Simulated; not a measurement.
# TaNi3: the cost of one run

Method: DFT PBE, scalar-relativistic, plane waves, PAW.

8 further runs of the same task are left out: 1 that didn't finish, 7 set aside as unsound or not needed.

### 1 Starting point

The structure is tetragonal, space group I4/mmm (No. 139). Conventional cell: a = 3.637 Å, b = 3.637 Å, c = 7.493 Å, α = 90.00°, β = 90.00°, γ = 90.00°. Around Ta (site symmetry 4/mmm) lie 12 Ni at 2.57 to 2.61 Å. Around Ni (site symmetry -4m2) lie 8 Ni at 2.57 to 2.61 Å and 4 Ta at 2.61 Å. Around Ni (site symmetry 4/mmm) lie 4 Ta at 2.57 Å and 8 Ni at 2.61 Å.

Structure file:

```cif
data_structure
_symmetry_space_group_name_H-M 'P 1'
_symmetry_Int_Tables_number 1
_cell_length_a 4.5442
_cell_length_b 4.5442
_cell_length_c 4.5442
_cell_angle_alpha 132.823
_cell_angle_beta 132.823
_cell_angle_gamma 68.932
_cell_volume 49.56
loop_
_atom_site_label
_atom_site_type_symbol
_atom_site_fract_x
_atom_site_fract_y
_atom_site_fract_z
_atom_site_occupancy
Ta1 Ta 0.00000 0.00000 0.00000 1
Ni1 Ni 0.75000 0.25000 0.50000 1
Ni2 Ni 0.25000 0.75000 0.50000 1
Ni3 Ni 0.50000 0.50000 0.00000 1
```

This cell was relaxed beforehand with the same method: volume 12.39 Å³/atom, gap on the mesh none (metal).

### 2 What is varied

The energy is mapped over volume and a fixed ferromagnetic moment.

The axes are (1) volume per atom: 5 values from 10.16 to 14.62 Å³; (2) total spin moment of the cell, held fixed: 7 values from 0.0 to 3.0 μB.

Nothing else is relaxed (shape and fractional coordinates fixed). Points are written as (first, second).

### 3 Point (14.62 Å³, 0.0 μB)

File input.yaml:

```yaml
crystal:
  lattice:
    - [-1.9215996273, 1.9215996273, 3.959057911]
    - [1.9215996273, -1.9215996273, 3.959057911]
    - [1.9215996273, 1.9215996273, -3.959057911]
  atoms:
    - { symbol: Ta, position: [0.0, 0.0, 0.0] }
    - { symbol: Ni, position: [0.75, 0.25, 0.5] }
    - { symbol: Ni, position: [0.25, 0.75, 0.5] }
    - { symbol: Ni, position: [0.5, 0.5, 0.0] }
basis:
  ecutwfc: 520.0
kpoints:
  mp_grid: { grid: [16, 16, 16] }
hamiltonian:
  xc: pbe
scf:
  occupations: { method: gaussian, width: 0.15 }
  lower_state_search: "off"
output:
  forces: true
  stress: true
  eigenvalues: true
```

Run with:

```console
$ dft run input.yaml --threads 4 --pin off --max-ram 8192MiB --backend cpu --events-out ev --progress --plain --runs-dir out
```

What time and memory should one allow on 4 threads of Arm Neoverse V1, shared host?

About 14 s, with a peak of 0.99 GiB.
